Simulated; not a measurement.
**LiCl: structure types compared**

Aim: relax 2 candidate structures of LiCl by the same steps and rank them by energy.

Program: an electronic-structure code. Level of theory: DFT PBE, scalar-relativistic, plane waves, PAW. These are calculated values, not measurements.

## 1. The structure to begin with

It takes space group P6_3mc (No. 186, hexagonal). The conventional cell has a = 3.925 Å, b = 3.925 Å, c = 6.357 Å, α = 90.00°, β = 90.00°, γ = 120.00°. Li (site symmetry 3m) has 4 Cl at 2.40 Å as nearest neighbours. Around Cl (site symmetry 3m) lie 4 Li at 2.40 Å.

Coordinates:

```
Li Cl
1.0
     3.92488    0.00000    0.00000
    -1.96244    3.39905    0.00000
     0.00000    0.00000    6.35716
Li Cl
2 2
Direct
  0.66667 0.33333 0.87602
  0.33333 0.66667 0.37602
  0.66667 0.33333 0.49898
  0.33333 0.66667 0.99898
```

This is candidate A: structure listed in a database for this formula (P6_3mc, No. 186).

## 2. Probe: one point at the start (candidate A)

input.yaml reads:

```yaml
crystal:
  lattice:
    - [3.9248822083, 0.0, 0.0]
    - [-1.9624411042, 3.3990476993, 0.0]
    - [0.0, 0.0, 6.357161]
  atoms:
    - { symbol: Li, position: [0.66666667, 0.33333333, 0.876017] }
    - { symbol: Li, position: [0.33333333, 0.66666667, 0.376017] }
    - { symbol: Cl, position: [0.66666667, 0.33333333, 0.498984] }
    - { symbol: Cl, position: [0.33333333, 0.66666667, 0.998984] }
basis:
  ecutwfc: 420
kpoints:
  mp_grid: { grid: [6, 6, 4] }
hamiltonian:
  xc: pbe
scf:
  occupations: { method: gaussian, width: 0.1 }
  lower_state_search: "off"
output:
  forces: true
  stress: true
  eigenvalues: true
```

Launch:

```bash
$ dft run input.yaml --threads 1 --pin off --max-ram 2560MiB --backend cpu --events-out ev --progress --plain --runs-dir out
```

Output:

```text
Warning: RAYON_NUM_THREADS=1 ignored (pool sized by the plan → 1); use --threads N
Engine: dft, aarch64-unknown-linux-gnu
Pseudopotentials: kind: paw
Pseudopotential: Li, paw, valence charge 3, recommended cutoff 420 eV (normal), Li.paw
Pseudopotential: Cl, paw, valence charge 7, recommended cutoff 420 eV (normal), Cl.paw
Functional definition: PBE
  parameter kappa = 0.804
  parameter beta = 0.06672455060314922
  exchange = pbe_x(kappa = kappa, mu = beta*pi^2/3)
  correlation = pbe_c(beta = beta)
Crystal: 4 atoms, lattice volume = 84.810 Å³
Basis set: ecut = 420 eV, 1701 PW (Γ), exchange–correlation on 54×54×90 points (8 copies of the dense FFT grid, shifted against one another)
Bands: 14, of which v1, the nominal top of the filled ones, is band 10 counted from 1 (9 counted from 0)
Symmetry: 12 space group operations
Space group: P63mc (ITA 186), of the structure as read, at distance tolerance 4.4e-5 Å
k-points: 21 of 144 (time reversal used)
Non-local potential: Li, projectors of the file, l = 0: 3, l = 1: 2, l = 2: 1
Non-local potential: Cl, projectors of the file, l = 0: 2, l = 1: 2, l = 2: 2
PAW form: soft (Blöchl's): semilocal exchange-correlation on the pseudo side does not see the compensation charge
PAW one-centre angular grid: Li, 110 points (default); XC on 64 Gauss nodes
PAW one-centre angular grid: Cl, 110 points (default); XC on 64 Gauss nodes
Initial density: superposition of atomic densities (neutral atoms: chi_scale 0, normalization atom), corrected by the library's trained network
Initial wavefunctions: pseudopotential atomic-orbital guess
Functional: x = pbe(κ = 0.804, μ = 0.2195149727645171), c = pbe(β = 0.06672455060314922)
SCF iter   1: F=—  HF=-2575.770436 eV  |F-HF|=—  |Δ(HF+E_count)|=         —  Δρ=3.25e-4  dr2=5.34e-5  ethr=1.77e-3  ⟨swp⟩=5.6  Hψ=1659  notcnv=0
preconditioner: auto → Resta (q_TF=auto, 2.144 Å⁻¹)  ε∞=2.7  [insulator: Δε(μ)=5.941 eV  Ē_g=12.541 eV  σ=0.100 eV  W_gap=1.00  n_scr=22 (ndim 8)  ℏωp=16.1 eV  f_vac=0.050  D(μ)=0.00/eV (n_scr^D=0)  ε∞_Penn≈2.7]
SCF iter   2: F=—  HF=-2575.769985 eV  |F-HF|=—  |Δ(HF+E_count)|=   4.51e-4  Δρ=2.37e-4  dr2=6.72e-5  ethr=2.67e-7  ⟨swp⟩=2.1  Hψ=679  notcnv=0
SCF iter   3: F=—  HF=-2575.769971 eV  |F-HF|=—  |Δ(HF+E_count)|=   1.42e-5  Δρ=1.27e-4  dr2=2.00e-5  ethr=2.67e-7  ⟨swp⟩=2.1  Hψ=459  notcnv=0
SCF iter   4: F=—  HF=-2575.769983 eV  |F-HF|=—  |Δ(HF+E_count)|=   1.19e-5  Δρ=6.30e-5  dr2=3.43e-6  ethr=1.00e-7  ⟨swp⟩=2.0  Hψ=462  notcnv=0
SCF iter   5: F=—  HF=-2575.769983 eV  |F-HF|=—  |Δ(HF+E_count)|=   1.97e-7  Δρ=2.61e-5  dr2=6.15e-7  ethr=1.72e-8  ⟨swp⟩=2.7  Hψ=412  notcnv=0
SCF iter   6: F=-2575.769983 eV  HF=-2575.769983 eV  |F-HF|=3.44e-8  |Δ(HF+E_count)|=   1.25e-7  Δρ=7.06e-6  dr2=4.65e-8  ethr=5.00e-10  ⟨swp⟩=2.5  Hψ=1103  notcnv=0
SCF 1 converged in 6 iterations: F = -2575.769983 eV  dr2 = 4.65e-8
SCF converged after 6 iterations
Free energy (F): -2575.769983 eV
Harris-Foulkes:  -2575.769983 eV  (|F-HF|=3.44e-8)
Internal energy: -2575.769983 eV  (E = F + TS)
E sigma→0 (E₀):  -2575.769983 eV
Fermi energy:    2.519062 eV
--- Per-component energies (eV) ---
  E_band       = -240.570666
  E_kinetic    = 366.986993
  E_local      = -808.786910  (includes V_loc(G=0)·N_el)
  E_nonlocal   = -9.396586
  E_hartree    = 251.615806
  E_xc         = -236.810901
  E_vxc        = -273.048242  (∫ρ·V_xc dr)
  E_paw        = -1360.954319  (= ΣΔE_a)
  E_vpaw       = -19.553587  (= ΣTr[D̂ρ^β])
  E_aug_tail   = 0.000202  (compensation charges beyond the density's cutoff)
  E_ewald      = -778.424267
  E_smearing   = -0.000000  (= −TS)
  E_closure    = 0.000000  (closes the sum)
  Σ components = -2575.769983   (vs F -2575.769983, Δ=0.00e0)
--- Forces (eV/Å), atoms counted from 1 ---
  atom   1  Li    -0.00000000    -0.00000000     0.01630310
  atom   2  Li     0.00000000     0.00000000     0.01630310
  atom   3  Cl     0.00000000     0.00000000    -0.01630449
  atom   4  Cl     0.00000000    -0.00000000    -0.01630449
  max |Σ_I F_I| component: 2.78e-6 eV/Å
--- Stress (GPa, compression-positive) ---
       -0.187556      -0.000000       0.000000
        0.000000      -0.187556       0.000000
        0.000000       0.000000      -0.325319
  P = ⅓ Tr σ = -0.2335 GPa (-2.335 kbar)
--- Band table (eV; the first three rows and the last of 21) ---
  k-point 0: bands = ["-43.3678", "-43.3665", "-13.1219", "-12.8416", "-2.4024", "-0.7679", "-0.7679", "-0.4673", "-0.4673", "-0.4486", "5.4867", "7.7069", "9.5109", "9.5109"]
  k-point 1: bands = ["-43.3676", "-43.3667", "-13.0833", "-12.8853", "-2.1619", "-0.8008", "-0.7253", "-0.7253", "-0.5128", "-0.5128", "5.8978", "7.4811", "9.5265", "9.5265"]
  k-point 2: bands = ["-43.3672", "-43.3672", "-12.9868", "-12.9868", "-1.5328", "-1.5328", "-0.6205", "-0.6205", "-0.6205", "-0.6205", "6.7735", "6.7735", "9.6949", "9.6949"]
  k-point 20: bands = ["-43.3663", "-43.3663", "-12.7894", "-12.7894", "-1.8687", "-1.8687", "-1.7728", "-1.7728", "-0.8415", "-0.8415", "8.2367", "8.2367", "8.3812", "8.3812"]
```

Wall time 2.4 s (1 thread of Arm Neoverse V2, shared host); peak memory 0.31 GiB.

Read-out: pressure -0.2 GPa, largest force 0.02 eV/Å, gap on this mesh 5.94 eV.

## 3. Full relaxation (candidate A)

Edit input.yaml of step 2 so:

```diff
@@ -17,4 +17,3 @@
 scf:
-  occupations: { method: gaussian, width: 0.1 }
-  lower_state_search: "off"
+  occupations: { method: gaussian, width: 0.02 }
 output:
@@ -23 +22,6 @@
   eigenvalues: true
+relax:
+  adjacent_minimum: "off"
+  f_tol: 0.01
+  max_steps: 80
+  cell: { stress_tol: 0.05 }
```

Launch:

```bash
$ dft run input.yaml --threads 1 --pin off --max-ram 2560MiB --backend cpu --events-out ev --progress --plain --runs-dir out
```

Output:

```text
Warning: RAYON_NUM_THREADS=1 ignored (pool sized by the plan → 1); use --threads N
[... 9 set-up lines as earlier in the session ...]
Crystal: 4 atoms, lattice volume = 84.810 Å³
Basis set: ecut = 420 eV, 1701 PW (Γ), exchange–correlation on 54×54×90 points (8 copies of the dense FFT grid, shifted against one another)
Bands: 14, of which v1, the nominal top of the filled ones, is band 10 counted from 1 (9 counted from 0)
[... 2 set-up lines as earlier in the session ...]
k-points: 21 of 144 (time reversal used)
[... 8 set-up lines as earlier in the session ...]
SCF iter   1: F=—  HF=-2575.770161 eV  |F-HF|=—  |Δ(HF+E_count)|=         —  Δρ=3.71e-4  dr2=7.25e-5  ethr=1.77e-3  ⟨swp⟩=6.3  Hψ=1623  notcnv=0
preconditioner: auto → Resta (q_TF=auto, 2.144 Å⁻¹)  ε∞=2.7  [insulator: Δε(μ)=5.941 eV  Ē_g=12.541 eV  σ=0.020 eV  W_gap=1.00  n_scr=22 (ndim 8)  ℏωp=16.1 eV  f_vac=0.050  D(μ)=0.00/eV (n_scr^D=0)  ε∞_Penn≈2.7]
SCF iter   2: F=—  HF=-2575.769988 eV  |F-HF|=—  |Δ(HF+E_count)|=   1.73e-4  Δρ=2.46e-4  dr2=7.23e-5  ethr=3.63e-7  ⟨swp⟩=3.0  Hψ=820  notcnv=0
SCF iter   3: F=—  HF=-2575.769972 eV  |F-HF|=—  |Δ(HF+E_count)|=   1.58e-5  Δρ=1.37e-4  dr2=2.31e-5  ethr=3.61e-7  ⟨swp⟩=2.0  Hψ=421  notcnv=0
SCF iter   4: F=—  HF=-2575.769978 eV  |F-HF|=—  |Δ(HF+E_count)|=   6.13e-6  Δρ=4.83e-5  dr2=1.65e-6  ethr=1.16e-7  ⟨swp⟩=2.0  Hψ=460  notcnv=0
SCF iter   5: F=—  HF=-2575.769983 eV  |F-HF|=—  |Δ(HF+E_count)|=   4.52e-6  Δρ=3.54e-5  dr2=1.06e-6  ethr=8.27e-9  ⟨swp⟩=2.0  Hψ=444  notcnv=0
SCF iter   6: F=—  HF=-2575.769983 eV  |F-HF|=—  |Δ(HF+E_count)|=   2.39e-7  Δρ=1.44e-5  dr2=1.85e-7  ethr=5.30e-9  ⟨swp⟩=2.3  Hψ=422  notcnv=0
SCF iter   7: F=-2575.769983 eV  HF=-2575.769983 eV  |F-HF|=5.96e-9  |Δ(HF+E_count)|=   5.19e-8  Δρ=3.01e-6  dr2=8.47e-9  ethr=5.00e-10  ⟨swp⟩=4.2  Hψ=1029  notcnv=0
SCF 1 converged in 7 iterations: F = -2575.769983 eV  dr2 = 8.47e-9
relax step   1: F+E_penalty+E_count = -2575.76998257 eV  Δ(F+E_penalty+E_count) = +0.000e0 eV  max|allowed force component| = 1.631e-2 eV/Å  Δτ_max = 0.0000 Å  P = -0.233 GPa  Ω = 84.810 Å³  (7 SCF iters, dr2 threshold 1.00e-7 eV, accepted)
Crystal: 4 atoms, lattice volume = 84.378 Å³
Basis set: ecut = 420 eV, 1689 PW (Γ), exchange–correlation on 54×54×90 points (8 copies of the dense FFT grid, shifted against one another)
Initial density: handed on by an earlier stage of this run
Initial wavefunctions: those handed on with the density
iter 1 solved again at ethr=3.45e-7 eV; its pass at ethr=3.10e-3 eV (dr2=6.90e-5 eV) is discarded
SCF iter   1: F=—  HF=-2575.770813 eV  |F-HF|=—  |Δ(HF+E_count)|=         —  Δρ=3.14e-4  dr2=4.77e-5  ethr=3.45e-7  ⟨swp⟩=2.4  Hψ=1970  notcnv=0
preconditioner: auto → Resta (q_TF=auto, 2.146 Å⁻¹)  ε∞=2.7  [insulator: Δε(μ)=5.938 eV  Ē_g=12.554 eV  σ=0.020 eV  W_gap=1.00  n_scr=22 (ndim 8)  ℏωp=16.2 eV  f_vac=0.047  D(μ)=0.00/eV (n_scr^D=0)  ε∞_Penn≈2.7]
SCF iter   2: F=—  HF=-2575.770831 eV  |F-HF|=—  |Δ(HF+E_count)|=   1.75e-5  Δρ=1.71e-4  dr2=1.61e-5  ethr=2.39e-7  ⟨swp⟩=1.0  Hψ=297  notcnv=0
SCF iter   3: F=—  HF=-2575.770835 eV  |F-HF|=—  |Δ(HF+E_count)|=   4.87e-6  Δρ=2.54e-5  dr2=6.33e-7  ethr=8.05e-8  ⟨swp⟩=2.8  Hψ=448  notcnv=0
SCF iter   4: F=-2575.770836 eV  HF=-2575.770836 eV  |F-HF|=1.06e-7  |Δ(HF+E_count)|=   1.03e-7  Δρ=1.00e-5  dr2=7.73e-8  ethr=1.32e-9  ⟨swp⟩=5.0  Hψ=1381  notcnv=0
SCF 2 converged in 4 iterations: F = -2575.770836 eV  dr2 = 7.73e-8
relax step   2: F+E_penalty+E_count = -2575.77083564 eV  Δ(F+E_penalty+E_count) = -8.531e-4 eV  max|allowed force component| = 1.162e-2 eV/Å  Δτ_max = 0.0040 Å  P = -0.113 GPa  Ω = 84.378 Å³  energy of the carried Pulay correction = +5.008e-6 eV  (4 SCF iters, dr2 threshold 2.64e-7 eV, accepted)
Crystal: 4 atoms, lattice volume = 83.928 Å³
Basis set: ecut = 420 eV, 1677 PW (Γ), exchange–correlation on 54×54×90 points (8 copies of the dense FFT grid, shifted against one another)
iter 1 solved again at ethr=8.84e-7 eV; its pass at ethr=3.10e-3 eV (dr2=1.77e-4 eV) is discarded
SCF iter   1: F=—  HF=-2575.771228 eV  |F-HF|=—  |Δ(HF+E_count)|=         —  Δρ=5.35e-4  dr2=1.12e-4  ethr=8.84e-7  ⟨swp⟩=2.2  Hψ=1968  notcnv=0
preconditioner: auto → Resta (q_TF=auto, 2.148 Å⁻¹)  ε∞=2.7  [insulator: Δε(μ)=5.935 eV  Ē_g=12.572 eV  σ=0.020 eV  W_gap=1.00  n_scr=22 (ndim 8)  ℏωp=16.2 eV  f_vac=0.047  D(μ)=0.00/eV (n_scr^D=0)  ε∞_Penn≈2.7]
SCF iter   2: F=—  HF=-2575.771263 eV  |F-HF|=—  |Δ(HF+E_count)|=   3.46e-5  Δρ=2.90e-4  dr2=3.64e-5  ethr=5.60e-7  ⟨swp⟩=1.0  Hψ=294  notcnv=0
SCF iter   3: F=—  HF=-2575.771285 eV  |F-HF|=—  |Δ(HF+E_count)|=   2.23e-5  Δρ=3.25e-5  dr2=9.67e-7  ethr=1.82e-7  ⟨swp⟩=2.6  Hψ=415  notcnv=0
SCF iter   4: F=—  HF=-2575.771285 eV  |F-HF|=—  |Δ(HF+E_count)|=   8.70e-8  Δρ=1.28e-5  dr2=1.27e-7  ethr=4.84e-9  ⟨swp⟩=2.5  Hψ=474  notcnv=0
SCF iter   5: F=-2575.771286 eV  HF=-2575.771286 eV  |F-HF|=3.71e-9  |Δ(HF+E_count)|=   1.93e-7  Δρ=3.49e-6  dr2=1.20e-8  ethr=3.52e-10  ⟨swp⟩=5.0  Hψ=1390  notcnv=0
SCF 3 converged in 5 iterations: F = -2575.771286 eV  dr2 = 1.20e-8
relax step   3: F+E_penalty+E_count = -2575.77128566 eV  Δ(F+E_penalty+E_count) = -4.500e-4 eV  max|allowed force component| = 1.455e-3 eV/Å  Δτ_max = 0.0073 Å  P = +0.012 GPa  Ω = 83.928 Å³  energy of the carried Pulay correction = +1.024e-5 eV  (5 SCF iters, dr2 threshold 7.05e-8 eV, accepted)
Initial wavefunctions: pseudopotential atomic-orbital guess (no wavefunctions were taken with the density)
iter 1 solved again at ethr=5.40e-7 eV; its pass at ethr=3.10e-3 eV (dr2=1.08e-4 eV) is discarded
SCF iter   1: F=—  HF=-2575.771268 eV  |F-HF|=—  |Δ(HF+E_count)|=         —  Δρ=5.50e-6  dr2=9.79e-9  ethr=5.40e-7  ⟨swp⟩=3.5  Hψ=2502  notcnv=0
eigensolver tolerance schedule: the retry pair's looser diagonalisation over-reported the residual by 11026.72 of it (diagonalisation noise at an unbounded share of the residual, at the tolerance the schedule requests for it); recorded, not acted on — ethr = c·dr2/N_el stays at c = 1.0e-1
preconditioner: auto → Resta (q_TF=auto, 2.148 Å⁻¹)  ε∞=2.7  [insulator: Δε(μ)=5.937 eV  Ē_g=12.574 eV  σ=0.020 eV  W_gap=1.00  n_scr=22 (ndim 8)  ℏωp=16.2 eV  f_vac=0.047  D(μ)=0.00/eV (n_scr^D=0)  ε∞_Penn≈2.7]
SCF iter   2: F=—  HF=-2575.771276 eV  |F-HF|=—  |Δ(HF+E_count)|=   7.26e-6  Δρ=2.96e-6  dr2=3.39e-9  ethr=4.90e-11  ⟨swp⟩=2.2  Hψ=521  notcnv=0
SCF iter   3: F=—  HF=-2575.771276 eV  |F-HF|=—  |Δ(HF+E_count)|=   4.99e-9  Δρ=9.06e-7  dr2=7.41e-10  ethr=1.70e-11  ⟨swp⟩=2.0  Hψ=501  notcnv=0
SCF iter   4: F=—  HF=-2575.771276 eV  |F-HF|=—  |Δ(HF+E_count)|=  2.00e-11  Δρ=2.90e-7  dr2=6.24e-11  ethr=3.71e-12  ⟨swp⟩=2.1  Hψ=428  notcnv=0
SCF iter   5: F=-2575.771276 eV  HF=-2575.771276 eV  |F-HF|=1.00e-11  |Δ(HF+E_count)|=  2.17e-10  Δρ=6.73e-8  dr2=4.51e-12  ethr=1.00e-12  ⟨swp⟩=4.0  Hψ=962  notcnv=0
SCF 4 converged in 5 iterations: F = -2575.771276 eV  dr2 = 4.51e-12
relax step   4: F+E_penalty+E_count = -2575.77127562 eV  Δ(F+E_penalty+E_count) = +1.004e-5 eV  max|allowed force component| = 1.450e-3 eV/Å  Δτ_max = 0.0000 Å  P = +0.012 GPa  Ω = 83.928 Å³  stress off target by 1.70e-2 GPa  SCF on the basis re-selected at this cell (its energy is not comparable with the rows above)  (5 SCF iters)
basis re-selected at this cell: Δ(F+E_penalty+E_count) = +1.004e-5 eV, ΔP = -0.000 GPa vs the last step (what re-selecting the basis moved, of the pressure what is left beyond the Pulay correction that the steps carried, after the strain that the cell walked since its last selection, with what the two solves' SCF thresholds leave and, on support functions, any second-order correction that the steps lacked; it is no measure of the basis error at this ecutwfc). This SCF's stress stands 1.70e-2 GPa from its target on what of the cell is left free (relax.cell.stress_tol is 5.00e-2 GPa) and its largest allowed force component is 1.45e-3 eV/Å (relax.f_tol is 1.00e-2 eV/Å): within both
SCF converged after 5 iterations
Free energy (F): -2575.771276 eV
Harris-Foulkes:  -2575.771276 eV  (|F-HF|=1.00e-11)
Internal energy: -2575.771276 eV  (E = F + TS)
E sigma→0 (E₀):  -2575.771276 eV
Fermi energy:    2.622714 eV
--- Per-component energies (eV) ---
  E_band       = -239.359065
  E_kinetic    = 367.208953
  E_local      = -804.883038  (includes V_loc(G=0)·N_el)
  E_nonlocal   = -9.370053
  E_hartree    = 250.203062
  E_xc         = -236.894329
  E_vxc        = -273.162351  (∫ρ·V_xc dr)
  E_paw        = -1360.965763  (= ΣΔE_a)
  E_vpaw       = -19.558899  (= ΣTr[D̂ρ^β])
  E_aug_tail   = 0.000206  (compensation charges beyond the density's cutoff)
  E_ewald      = -781.070314
  E_smearing   = -0.000000  (= −TS)
  E_closure    = 0.000000  (closes the sum)
  Σ components = -2575.771276   (vs F -2575.771276, Δ=0.00e0)
--- Forces (eV/Å), atoms counted from 1 ---
  atom   1  Li    -0.00000000    -0.00000000     0.00144714
  atom   2  Li     0.00000000     0.00000000     0.00144714
  atom   3  Cl     0.00000000     0.00000000    -0.00145360
  atom   4  Cl    -0.00000000    -0.00000000    -0.00145360
  max |Σ_I F_I| component: 1.29e-5 eV/Å
--- Stress (GPa, compression-positive) ---
        0.017027      -0.000000      -0.000000
       -0.000000       0.017027       0.000000
       -0.000000       0.000000       0.001464
  P = ⅓ Tr σ = 0.0118 GPa (0.118 kbar)
--- Band table (eV; the first three rows and the last of 21) ---
  k-point 0: bands = ["-43.2763", "-43.2749", "-13.0771", "-12.7769", "-2.3678", "-0.7343", "-0.7343", "-0.4164", "-0.4164", "-0.3460", "5.5915", "7.8053", "9.5440", "9.5440"]
  k-point 1: bands = ["-43.2761", "-43.2751", "-13.0359", "-12.8238", "-2.1186", "-0.7103", "-0.6893", "-0.6893", "-0.4645", "-0.4645", "6.0091", "7.5900", "9.5559", "9.5559"]
  k-point 2: bands = ["-43.2756", "-43.2756", "-12.9327", "-12.9327", "-1.4674", "-1.4674", "-0.5785", "-0.5785", "-0.5785", "-0.5785", "6.8926", "6.8926", "9.7509", "9.7509"]
  k-point 20: bands = ["-43.2747", "-43.2747", "-12.7380", "-12.7380", "-1.8311", "-1.8311", "-1.7328", "-1.7328", "-0.7528", "-0.7528", "8.3065", "8.3065", "8.4971", "8.4971"]
--- Relaxed structure (3 steps of the walk, 3 accepted, 1 SCFs on fresh bases) ---
  F+E_penalty+E_count = -2575.77127562 eV   max|allowed force component| = 1.450e-3 eV/Å   (the final SCF, on the basis selected at the relaxed cell)
  cell:  # Å, volume = 83.9280 Å³
    - [3.925415766979405, 2.8871408284448757e-11, 5.627558631659598e-30]
    - [-1.9627078835147058, 3.399509774605705, 6.624367431123507e-19]
    - [2.6009067015255227e-33, 1.238940256471648e-18, 6.289340500544382]
  atoms:
    - { symbol: Li, position: [0.6666666666666666, 0.33333333333333337, 0.8777908673363082] }
    - { symbol: Li, position: [0.33333333333333337, 0.6666666666666667, 0.3777908673363081] }
    - { symbol: Cl, position: [0.6666666666666666, 0.33333333333333337, 0.4972101326636919] }
    - { symbol: Cl, position: [0.33333333333333337, 0.6666666666666667, 0.9972101326636916] }
```

Wall time 12 s (1 thread of Arm Neoverse V2, shared host); peak memory 0.33 GiB.

Step by step:

| step | E - E(step 1) (eV/cell) | largest force component (eV/Å) | pressure (GPa) | volume (Å³) |
| --- | --- | --- | --- | --- |
| 1 | 0.0000 | 0.0163 | -0.23 | 84.81 |
| 2 | -0.0009 | 0.0116 | -0.11 | 84.38 |
| 3 | -0.0013 | 0.0015 | 0.01 | 83.93 |
| 4 | -0.0013 | 0.0014 | 0.01 | 83.93 |

Step 1 is the start. Step 4 repeats the geometry before it on a plane-wave basis chosen anew for that cell, so its energy need not be comparable with the rows above.

|  | before | after | change |
| --- | --- | --- | --- |
| a (Å) | 3.925 | 3.925 | 0.0 % |
| b (Å) | 3.925 | 3.925 | 0.0 % |
| c (Å) | 6.357 | 6.289 | -1.1 % |
| volume (Å³/atom) | 21.20 | 20.98 | -1.0 % |
| shortest distance (Å) | 2.397 | 2.388 | -0.4 % |
| space group (0.01 Å) | P6_3mc | P6_3mc | same |

Forces and stress were held to the start's 12 operations: a distortion of lower symmetry was not tested.

## 4. Candidate B: CaSi type (Cmcm, No. 63)

It takes space group Cmcm (No. 63, orthorhombic). The conventional cell has a = 4.138 Å, b = 9.732 Å, c = 3.525 Å, α = 90.00°, β = 90.00°, γ = 90.00°. Li (site symmetry m2m) has 7 Cl at 2.80 to 2.91 Å as nearest neighbours. Cl (site symmetry m2m) has 2 Cl at 2.23 Å and 7 Li at 2.80 to 2.91 Å as nearest neighbours.

```
Li Cl
1.0
     2.06897   -4.86591    0.00000
     2.06897    4.86591    0.00000
     0.00000    0.00000    3.52491
Li Cl
2 2
Direct
  0.64000 0.36000 0.25000
  0.36000 0.64000 0.75000
  0.93000 0.07000 0.25000
  0.07000 0.93000 0.75000
```

## 5. Quick check of gap, pressure and forces (candidate B)

input.yaml reads:

```yaml
crystal:
  lattice:
    - [2.0689717044, -4.8659149344, 0.0]
    - [2.0689717044, 4.8659149344, 0.0]
    - [0.0, 0.0, 3.5249147556]
  atoms:
    - { symbol: Li, position: [0.64, 0.36, 0.25] }
    - { symbol: Li, position: [0.36, 0.64, 0.75] }
    - { symbol: Cl, position: [0.93, 0.07, 0.25] }
    - { symbol: Cl, position: [0.07, 0.93, 0.75] }
basis:
  ecutwfc: 420
kpoints:
  mp_grid: { grid: [6, 6, 6] }
hamiltonian:
  xc: pbe
scf:
  occupations: { method: gaussian, width: 0.1 }
  lower_state_search: "off"
output:
  forces: true
  stress: true
  eigenvalues: true
```

Launch:

```bash
$ dft run input.yaml --threads 1 --pin off --max-ram 2560MiB --backend cpu --events-out ev --progress --plain --runs-dir out
```

Output, shortened:

```text
Warning: RAYON_NUM_THREADS=1 ignored (pool sized by the plan → 1); use --threads N
[...]
[... 4 set-up lines as earlier in the session ...]
[...]
Crystal: 4 atoms, lattice volume = 70.974 Å³
[...]
  atom   4  Cl     0.00000000    -9.49077990     0.00000000
[...]
--- Stress (GPa, compression-positive) ---
      -12.364614      -0.000000       0.000000
       -0.000000      23.401048      -0.000000
        0.000000      -0.000000      43.256993
  P = ⅓ Tr σ = 18.0978 GPa (180.978 kbar)
--- Band table (eV; the first three rows and the last of 52) ---
  k-point 0: bands = ["-42.6433", "-42.6380", "-13.5140", "-8.9664", "-1.6629", "-0.9604", "-0.5719", "2.0746", "2.1823", "4.6095", "5.6737", "8.0159", "10.3651", "10.5739"]
[...]
```

It took 3.2 s on 1 thread of Arm Neoverse V2, shared host; peak memory 0.33 GiB.

From the probe: pressure 18.1 GPa, largest force 9.49 eV/Å, gap on this mesh 0.62 eV. Stress or forces are large, so a loose relaxation on a coarse mesh comes first.

(Continued in part 2 of 3.)
